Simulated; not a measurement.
# Zr2InN: structure types compared, part 3 of 3

2 trial structures of Zr2InN are relaxed, then compared.

DFT PBE, scalar-relativistic, plane waves, PAW. Earlier steps stand in the parts before.

### 8 Full relaxation (candidate B)


The input, input.yaml:

```yaml
crystal:
  lattice:
    - [1.6472853608, 0.9510606465, 7.5048386785]
    - [-1.6472853608, 0.9510606465, 7.5048386785]
    - [0.0, -1.902121293, 7.5048386785]
  atoms:
    - { symbol: Zr, position: [0.2776737541, 0.2776737541, 0.2776737541] }
    - { symbol: Zr, position: [0.7223262459, 0.7223262459, 0.7223262459] }
    - { symbol: In, position: [0.5, 0.5, 0.5] }
    - { symbol: "N", position: [0.0, 0.0, 0.0] }
basis:
  ecutwfc: 420
kpoints:
  mp_grid: { grid: [18, 18, 18] }
hamiltonian:
  xc: pbe
scf:
  occupations: { method: gaussian, width: 0.1 }
output:
  forces: true
  stress: true
  eigenvalues: true
relax:
  adjacent_minimum: "off"
  f_tol: 0.01
  max_steps: 80
  cell: { stress_tol: 0.05 }
```

On the command line:

```bash
$ dft run input.yaml --threads 1 --pin off --max-ram 2560MiB --backend cpu --events-out ev --progress --plain --runs-dir out
```

The log of the run:

```text
Warning: RAYON_NUM_THREADS=1 ignored (pool sized by the plan → 1); use --threads N
basis.fft_grid_basis auto: the FFT boxes are laid along the combinations [[1, 0, -1], [0, 1, -1], [0, 0, 1]] of the cell's own vectors, 3.295, 3.295 and 7.742 Å long. The dense box has 24×24×54 points. Along the cell's own vectors, as sized, it would have 54×54×54, 5.06 times as many. Of the 12 symmetry operations that the crystal satisfies within crystal.symmetry.tolerance (time reversal apart; of a slab, those that keep its plane) the dense box along the cell's own vectors carries 12, and the one as laid loses 8 of those. basis.fft_grid_basis: typed keeps the cell's own vectors: state it where this run's energies or levels are differenced outside the engine with another run's, or held beside a run that keeps those vectors.
Engine: dft, aarch64-unknown-linux-gnu
Pseudopotentials: kind: paw
Pseudopotential: Zr, paw, valence charge 12, recommended cutoff 420 eV (normal), Zr.paw
Pseudopotential: In, paw, valence charge 13, recommended cutoff 420 eV (normal), In.paw
Pseudopotential: N, paw, valence charge 5, recommended cutoff 420 eV (normal), N.paw
Functional definition: PBE
  parameter kappa = 0.804
  parameter beta = 0.06672455060314922
  exchange = pbe_x(kappa = kappa, mu = beta*pi^2/3)
  correlation = pbe_c(beta = beta)
Crystal: 4 atoms, lattice volume = 70.546 Å³
Basis set: ecut = 420 eV, 1393 PW (Γ), FFT grids on a1−a3, a2−a3, a3, exchange–correlation on 48×48×108 points (8 copies of the dense FFT grid, shifted against one another)
Bands: 26, of which v1, the nominal top of the filled ones, is band 21 counted from 1 (20 counted from 0)
Symmetry: 12 space group operations
Space group: R-3m (ITA 166), of the structure as read, at distance tolerance 4.1e-5 Å
k-points: 580 of 5832
Non-local potential: Zr, projectors of the file, l = 0: 3, l = 1: 2, l = 2: 2, l = 3: 2
Non-local potential: In, projectors of the file, l = 0: 2, l = 1: 2, l = 2: 2, l = 3: 2
Non-local potential: N, projectors of the file, l = 0: 2, l = 1: 2, l = 2: 1
PAW form: soft (Blöchl's): semilocal exchange-correlation on the pseudo side does not see the compensation charge
PAW one-centre angular grid: Zr, 590 points (default); XC on 64 Gauss nodes
PAW one-centre angular grid: In, 590 points (default); XC on 64 Gauss nodes
PAW one-centre angular grid: N, 110 points (default); XC on 64 Gauss nodes
Initial density: superposition of atomic densities (neutral atoms: chi_scale 0, normalization atom), corrected by the library's trained network
Initial wavefunctions: pseudopotential atomic-orbital guess
Functional: x = pbe(κ = 0.804, μ = 0.2195149727645171), c = pbe(β = 0.06672455060314922)
SCF iter   1: F=—  HF=-14353.765201 eV  |F-HF|=—  |Δ(HF+E_count)|=         —  Δρ=3.71e-3  dr2=7.84e-3  ethr=1.77e-3  ⟨swp⟩=5.3  Hψ=64275  notcnv=0
preconditioner: auto → Kerker (q_TF=auto, 2.502 Å⁻¹)  [metal: Δε(μ)=0.003 eV  Ē_g=10.601 eV  σ=0.100 eV  W_gap=0.02  n_scr=22 (ndim 8)  ℏωp=22.5 eV  f_vac=0.000  D(μ)=1.77/eV (n_scr^D=4)]
SCF iter   2: F=—  HF=-14353.764275 eV  |F-HF|=—  |Δ(HF+E_count)|=   9.26e-4  Δρ=2.02e-3  dr2=2.37e-3  ethr=1.87e-5  ⟨swp⟩=1.7  Hψ=21895  notcnv=0
SCF iter   3: F=—  HF=-14353.764260 eV  |F-HF|=—  |Δ(HF+E_count)|=   1.54e-5  Δρ=8.57e-4  dr2=5.97e-4  ethr=5.63e-6  ⟨swp⟩=2.4  Hψ=20719  notcnv=0
SCF iter   4: F=—  HF=-14353.764176 eV  |F-HF|=—  |Δ(HF+E_count)|=   8.33e-5  Δρ=1.78e-4  dr2=2.15e-5  ethr=1.42e-6  ⟨swp⟩=2.0  Hψ=21594  notcnv=0
SCF iter   5: F=—  HF=-14353.764183 eV  |F-HF|=—  |Δ(HF+E_count)|=   6.53e-6  Δρ=4.14e-5  dr2=1.38e-6  ethr=5.12e-8  ⟨swp⟩=2.1  Hψ=20886  notcnv=0
SCF iter   6: F=—  HF=-14353.764183 eV  |F-HF|=—  |Δ(HF+E_count)|=   6.14e-8  Δρ=1.16e-5  dr2=1.43e-7  ethr=3.28e-9  ⟨swp⟩=2.0  Hψ=22603  notcnv=0
SCF iter   7: F=-14353.764183 eV  HF=-14353.764183 eV  |F-HF|=3.31e-9  |Δ(HF+E_count)|=   1.02e-8  Δρ=2.57e-6  dr2=5.86e-9  ethr=2.38e-10  ⟨swp⟩=6.2  Hψ=50835  notcnv=0
SCF 1 converged in 7 iterations: F = -14353.764183 eV  dr2 = 5.86e-9
relax step   1: F+E_penalty+E_count = -14353.76418307 eV  Δ(F+E_penalty+E_count) = +0.000e0 eV  max|allowed force component| = 4.310e-2 eV/Å  Δτ_max = 0.0000 Å  P = -0.037 GPa  Ω = 70.546 Å³  (7 SCF iters, dr2 threshold 1.00e-7 eV, accepted)
Crystal: 4 atoms, lattice volume = 70.648 Å³
Initial density: handed on by an earlier stage of this run
Initial wavefunctions: those handed on with the density
iter 1 solved again at ethr=3.14e-6 eV; its pass at ethr=3.10e-3 eV (dr2=1.32e-3 eV) is discarded
SCF iter   1: F=—  HF=-14353.764380 eV  |F-HF|=—  |Δ(HF+E_count)|=         —  Δρ=6.67e-4  dr2=1.25e-3  ethr=3.14e-6  ⟨swp⟩=2.4  Hψ=82957  notcnv=0
preconditioner: auto → Kerker (q_TF=auto, 2.502 Å⁻¹)  [metal: Δε(μ)=0.001 eV  Ē_g=10.605 eV  σ=0.100 eV  W_gap=0.01  n_scr=22 (ndim 8)  ℏωp=22.5 eV  f_vac=0.000  D(μ)=1.76/eV (n_scr^D=4)]
SCF iter   2: F=—  HF=-14353.764263 eV  |F-HF|=—  |Δ(HF+E_count)|=   1.17e-4  Δρ=3.20e-4  dr2=4.39e-4  ethr=2.98e-6  ⟨swp⟩=1.9  Hψ=16001  notcnv=0
SCF iter   3: F=—  HF=-14353.764204 eV  |F-HF|=—  |Δ(HF+E_count)|=   5.83e-5  Δρ=2.09e-4  dr2=1.38e-4  ethr=1.05e-6  ⟨swp⟩=1.8  Hψ=17159  notcnv=0
SCF iter   4: F=—  HF=-14353.764182 eV  |F-HF|=—  |Δ(HF+E_count)|=   2.22e-5  Δρ=6.84e-5  dr2=4.66e-6  ethr=3.28e-7  ⟨swp⟩=2.0  Hψ=21939  notcnv=0
SCF iter   5: F=—  HF=-14353.764186 eV  |F-HF|=—  |Δ(HF+E_count)|=   4.28e-6  Δρ=1.43e-5  dr2=1.46e-7  ethr=1.11e-8  ⟨swp⟩=2.0  Hψ=19489  notcnv=0
SCF iter   6: F=-14353.764186 eV  HF=-14353.764186 eV  |F-HF|=8.23e-9  |Δ(HF+E_count)|=   3.55e-9  Δρ=3.10e-6  dr2=1.19e-8  ethr=3.22e-10  ⟨swp⟩=4.5  Hψ=50795  notcnv=0
SCF 2 converged in 6 iterations: F = -14353.764186 eV  dr2 = 1.19e-8
relax step   2: F+E_penalty+E_count = -14353.76418635 eV  Δ(F+E_penalty+E_count) = -3.286e-6 eV  max|allowed force component| = 4.458e-2 eV/Å  Δτ_max = 0.0055 Å  P = -0.054 GPa  Ω = 70.648 Å³  energy of the carried Pulay correction = -9.402e-5 eV  (6 SCF iters, dr2 threshold 1.35e-7 eV, accepted)
iter 1 solved again at ethr=1.35e-6 eV; its pass at ethr=3.10e-3 eV (dr2=5.65e-4 eV) is discarded
SCF iter   1: F=—  HF=-14353.764545 eV  |F-HF|=—  |Δ(HF+E_count)|=         —  Δρ=4.09e-4  dr2=5.38e-4  ethr=1.35e-6  ⟨swp⟩=2.5  Hψ=76241  notcnv=0
preconditioner: auto → Kerker (q_TF=auto, 2.502 Å⁻¹)  [metal: Δε(μ)=0.002 eV  Ē_g=10.611 eV  σ=0.100 eV  W_gap=0.01  n_scr=22 (ndim 8)  ℏωp=22.5 eV  f_vac=0.000  D(μ)=1.75/eV (n_scr^D=4)]
SCF iter   2: F=—  HF=-14353.764495 eV  |F-HF|=—  |Δ(HF+E_count)|=   5.01e-5  Δρ=2.04e-4  dr2=1.93e-4  ethr=1.28e-6  ⟨swp⟩=1.8  Hψ=15875  notcnv=0
SCF iter   3: F=—  HF=-14353.764468 eV  |F-HF|=—  |Δ(HF+E_count)|=   2.75e-5  Δρ=1.44e-4  dr2=6.06e-5  ethr=4.59e-7  ⟨swp⟩=1.9  Hψ=17421  notcnv=0
SCF iter   4: F=—  HF=-14353.764463 eV  |F-HF|=—  |Δ(HF+E_count)|=   4.26e-6  Δρ=4.30e-5  dr2=1.61e-6  ethr=1.44e-7  ⟨swp⟩=2.0  Hψ=21412  notcnv=0
SCF iter   5: F=-14353.764463 eV  HF=-14353.764463 eV  |F-HF|=3.05e-8  |Δ(HF+E_count)|=   3.19e-7  Δρ=8.53e-6  dr2=6.17e-8  ethr=2.96e-10  ⟨swp⟩=3.2  Hψ=62808  notcnv=0
SCF 3 converged in 5 iterations: F = -14353.764463 eV  dr2 = 6.17e-8
relax step   3: F+E_penalty+E_count = -14353.76446300 eV  Δ(F+E_penalty+E_count) = -2.766e-4 eV  max|allowed force component| = 9.310e-3 eV/Å  Δτ_max = 0.0035 Å  P = +0.025 GPa  Ω = 70.546 Å³  energy of the carried Pulay correction = -8.175e-7 eV  (5 SCF iters, dr2 threshold 1.24e-7 eV, accepted)
Crystal: 4 atoms, lattice volume = 70.577 Å³
iter 1 solved again at ethr=9.39e-8 eV; its pass at ethr=3.10e-3 eV (dr2=3.94e-5 eV) is discarded
SCF iter   1: F=—  HF=-14353.764449 eV  |F-HF|=—  |Δ(HF+E_count)|=         —  Δρ=1.17e-4  dr2=3.81e-5  ethr=9.39e-8  ⟨swp⟩=2.0  Hψ=81681  notcnv=0
preconditioner: auto → Kerker (q_TF=auto, 2.502 Å⁻¹)  [metal: Δε(μ)=0.007 eV  Ē_g=10.607 eV  σ=0.100 eV  W_gap=0.04  n_scr=22 (ndim 8)  ℏωp=22.5 eV  f_vac=0.000  D(μ)=1.76/eV (n_scr^D=4)]
SCF iter   2: F=—  HF=-14353.764452 eV  |F-HF|=—  |Δ(HF+E_count)|=   3.35e-6  Δρ=6.74e-5  dr2=1.41e-5  ethr=9.08e-8  ⟨swp⟩=1.3  Hψ=15313  notcnv=0
SCF iter   3: F=—  HF=-14353.764446 eV  |F-HF|=—  |Δ(HF+E_count)|=   5.69e-6  Δρ=5.67e-5  dr2=5.15e-6  ethr=3.35e-8  ⟨swp⟩=2.0  Hψ=22606  notcnv=0
SCF iter   4: F=—  HF=-14353.764446 eV  |F-HF|=—  |Δ(HF+E_count)|=   3.41e-8  Δρ=1.16e-5  dr2=1.89e-7  ethr=1.23e-8  ⟨swp⟩=2.0  Hψ=21697  notcnv=0
SCF iter   5: F=—  HF=-14353.764446 eV  |F-HF|=—  |Δ(HF+E_count)|=   2.53e-8  Δρ=5.32e-6  dr2=2.27e-8  ethr=4.49e-10  ⟨swp⟩=2.0  Hψ=22108  notcnv=0
SCF iter   6: F=-14353.764446 eV  HF=-14353.764446 eV  |F-HF|=6.55e-11  |Δ(HF+E_count)|=   3.92e-9  Δρ=5.60e-7  dr2=2.43e-10  ethr=1.63e-11  ⟨swp⟩=4.0  Hψ=48960  notcnv=0
SCF 4 converged in 6 iterations: F = -14353.764446 eV  dr2 = 2.43e-10
relax step   4: F+E_penalty+E_count = -14353.76444625 eV  Δ(F+E_penalty+E_count) = +1.675e-5 eV  max|allowed force component| = 1.329e-3 eV/Å  Δτ_max = 0.0007 Å  P = -0.011 GPa  Ω = 70.577 Å³  energy of the carried Pulay correction = -2.916e-5 eV  (6 SCF iters, dr2 threshold 6.83e-9 eV, accepted)
Initial wavefunctions: pseudopotential atomic-orbital guess (no wavefunctions were taken with the density)
iter 1 solved again at ethr=4.23e-8 eV; its pass at ethr=3.10e-3 eV (dr2=1.78e-5 eV) is discarded
SCF iter   1: F=—  HF=-14353.764466 eV  |F-HF|=—  |Δ(HF+E_count)|=         —  Δρ=9.74e-6  dr2=4.70e-9  ethr=4.23e-8  ⟨swp⟩=3.4  Hψ=102327  notcnv=0
preconditioner: auto → Kerker (q_TF=auto, 2.502 Å⁻¹)  [metal: Δε(μ)=0.006 eV  Ē_g=10.608 eV  σ=0.100 eV  W_gap=0.03  n_scr=22 (ndim 8)  ℏωp=22.5 eV  f_vac=0.000  D(μ)=1.76/eV (n_scr^D=4)]
SCF iter   2: F=—  HF=-14353.764472 eV  |F-HF|=—  |Δ(HF+E_count)|=   6.15e-6  Δρ=4.98e-6  dr2=1.34e-9  ethr=1.12e-11  ⟨swp⟩=2.9  Hψ=30118  notcnv=0
SCF iter   3: F=—  HF=-14353.764472 eV  |F-HF|=—  |Δ(HF+E_count)|=   3.36e-8  Δρ=1.21e-6  dr2=4.05e-10  ethr=3.19e-12  ⟨swp⟩=2.0  Hψ=22564  notcnv=0
SCF iter   4: F=-14353.764472 eV  HF=-14353.764472 eV  |F-HF|=2.00e-11  |Δ(HF+E_count)|=   1.22e-9  Δρ=2.00e-7  dr2=3.68e-11  ethr=1.00e-12  ⟨swp⟩=3.4  Hψ=56504  notcnv=0
SCF 5 converged in 4 iterations: F = -14353.764472 eV  dr2 = 3.68e-11
relax step   5: F+E_penalty+E_count = -14353.76447219 eV  Δ(F+E_penalty+E_count) = -2.595e-5 eV  max|allowed force component| = 1.308e-3 eV/Å  Δτ_max = 0.0000 Å  P = -0.010 GPa  Ω = 70.577 Å³  stress off target by 2.70e-2 GPa  SCF on the basis re-selected at this cell (its energy is not comparable with the rows above)  (4 SCF iters)
basis re-selected at this cell: Δ(F+E_penalty+E_count) = -2.595e-5 eV, ΔP = +0.001 GPa vs the last step (what re-selecting the basis moved, of the pressure what is left beyond the Pulay correction that the steps carried, after the strain that the cell walked since its last selection, with what the two solves' SCF thresholds leave and, on support functions, any second-order correction that the steps lacked; it is no measure of the basis error at this ecutwfc). This SCF's stress stands 2.70e-2 GPa from its target on what of the cell is left free (relax.cell.stress_tol is 5.00e-2 GPa) and its largest allowed force component is 1.31e-3 eV/Å (relax.f_tol is 1.00e-2 eV/Å): within both
SCF converged after 4 iterations
Free energy (F): -14353.764472 eV
Harris-Foulkes:  -14353.764472 eV  (|F-HF|=2.00e-11)
Internal energy: -14353.755658 eV  (E = F + TS)
E sigma→0 (E₀):  -14353.760065 eV
Entropy (-TS):   -0.008815 eV (-2.204 meV/atom)
Fermi energy:    14.542018 eV
--- Per-component energies (eV) ---
  E_band       = -137.918761
  E_kinetic    = 1042.939898
  E_local      = -2386.187452  (includes V_loc(G=0)·N_el)
  E_nonlocal   = 569.263772
  E_hartree    = 839.181694
  E_xc         = -601.921978
  E_vxc        = -561.936864  (∫ρ·V_xc dr)
  E_paw        = -10188.185542  (= ΣΔE_a)
  E_vpaw       = -480.361578  (= ΣTr[D̂ρ^β])
  E_aug_tail   = 0.000161  (compensation charges beyond the density's cutoff)
  E_ewald      = -3628.846211
  E_smearing   = -0.008815  (= −TS)
  E_closure    = 0.000000  (closes the sum)
  Σ components = -14353.764472   (vs F -14353.764472, Δ=0.00e0)
--- Forces (eV/Å), atoms counted from 1 ---
  atom   1  Zr     0.00000000     0.00000000    -0.00130830
  atom   2  Zr     0.00000000    -0.00000000     0.00130830
  atom   3  In    -0.00000000    -0.00000000     0.00000000
  atom   4  N      0.00000000     0.00000000     0.00000000
  max |Σ_I F_I| component: 4.34e-19 eV/Å
--- Stress (GPa, compression-positive) ---
       -0.027029       0.000000       0.000000
        0.000000      -0.027029       0.000000
        0.000000       0.000000       0.024081
  P = ⅓ Tr σ = -0.0100 GPa (-0.100 kbar)
--- Band table (eV; the first three rows and the last of 580) ---
  k-point 0: bands = ["-34.6579", "-34.5583", "-13.1835", "-12.4720", "-12.4025", "-12.4025", "-12.3286", "-12.3286", "-0.6515", "0.0382", "0.0382", "0.0864", "0.2950", "0.2950", "6.2781", "8.0553", "9.7314", "9.7314", "12.2068", "13.8235", "14.9347", "14.9347", "16.1568", "16.5713", "16.5713", "16.7374"]
  k-point 1: bands = ["-34.6551", "-34.5568", "-13.1777", "-12.4844", "-12.4129", "-12.4101", "-12.3467", "-12.3301", "-0.6363", "0.0352", "0.0478", "0.0930", "0.2883", "0.2936", "6.3194", "8.1242", "9.6925", "9.7415", "12.1976", "13.8833", "14.7110", "14.9895", "16.0258", "16.4860", "16.6235", "16.8963"]
  k-point 2: bands = ["-34.6467", "-34.5524", "-13.1614", "-12.5333", "-12.4314", "-12.4310", "-12.3954", "-12.3356", "-0.5953", "0.0239", "0.0755", "0.1143", "0.2696", "0.2896", "6.4484", "8.3147", "9.5868", "9.7678", "12.1975", "13.9895", "14.2862", "15.1437", "15.8011", "16.3966", "16.5898", "17.2949"]
  k-point 579: bands = ["-34.6578", "-34.5584", "-13.1787", "-12.4779", "-12.4022", "-12.4022", "-12.3290", "-12.3290", "-0.6337", "0.0383", "0.0383", "0.0782", "0.2948", "0.2948", "6.1105", "8.5274", "9.7404", "9.7404", "11.1884", "14.3852", "14.9176", "14.9176", "16.1354", "16.4356", "16.4356", "17.1937"]
--- Relaxed structure (4 steps of the walk, 4 accepted, 1 SCFs on fresh bases) ---
  F+E_penalty+E_count = -14353.76447219 eV   max|allowed force component| = 1.308e-3 eV/Å   (the final SCF, on the basis selected at the relaxed cell)
  cell:  # Å, volume = 70.5774 Å³
    - [1.645985767012235, 0.9503103256668067, 7.520085386552356]
    - [-1.645985767012235, 0.9503103256668067, 7.520085386552356]
    - [-4.746999473122541e-34, -1.9006206513336135, 7.520085386552356]
  atoms:
    - { symbol: Zr, position: [0.27779248988053834, 0.27779248988053834, 0.27779248988053834] }
    - { symbol: Zr, position: [0.7222075101194614, 0.7222075101194614, 0.7222075101194614] }
    - { symbol: In, position: [0.4999999999999998, 0.4999999999999998, 0.4999999999999998] }
    - { symbol: N, position: [1.4446708569386648e-20, 1.444670856938663e-20, 1.444670856938665e-20] }
```

Wall time 4 min (1 thread of Arm Neoverse V2, shared host); peak memory 1 GiB.

Step by step:

```
step  E - E(step 1) (eV/cell)  largest force component (eV/Å)  pressure (GPa)  volume (Å³)
   1                   0.0000                          0.0431           -0.04        70.55
   2                   0.0000                          0.0446           -0.05        70.65
   3                  -0.0003                          0.0093            0.02        70.55
   4                  -0.0003                          0.0013           -0.01        70.58
   5                  -0.0003                          0.0013           -0.01        70.58
```

Step 1 is the start. Step 5 repeats the geometry before it on a plane-wave basis chosen anew for that cell, so its energy need not be comparable with the rows above.

Lengths and angles in the start's conventional setting:

|  | before | after | change |
| --- | --- | --- | --- |
| a (Å) | 3.295 | 3.292 | -0.1 % |
| b (Å) | 3.295 | 3.292 | -0.1 % |
| c (Å) | 22.515 | 22.560 | +0.2 % |
| volume (Å³/atom) | 17.64 | 17.64 | 0.0 % |
| shortest distance (Å) | 2.278 | 2.276 | -0.1 % |
| space group (0.01 Å) | R-3m | R-3m | same |

The run keeps the 12 symmetry operations of the start, so it could not have lowered the symmetry.

### 9 Results

This closing draws on all 3 parts.

Formation energies count from the elements, computed with the same settings in runs not shown here.

| candidate | start | space group at the end | atoms | volume (Å³/atom) | energy above the lowest (meV/atom) | gap on the mesh (eV) | formation energy (eV/atom) |
| --- | --- | --- | --- | --- | --- | --- | --- |
| A | structure listed in a database for this formula (P6_3/mmc, No. 194) | P6_3/mmc | 8 | 17.65 | 0.0 | 0.00 | -1.090 |
| B | LiRhO2 type (R-3m, No. 166) | R-3m | 4 | 17.64 | 32.2 | 0.00 | -1.058 |

**Reading.** A (P6_3/mmc) is lowest, 32 meV/atom under B. Other structures, not tried here, may lie lower. With -1.09 eV/atom the lowest lies under the elements, which doesn't yet make it stable against other compounds of them.
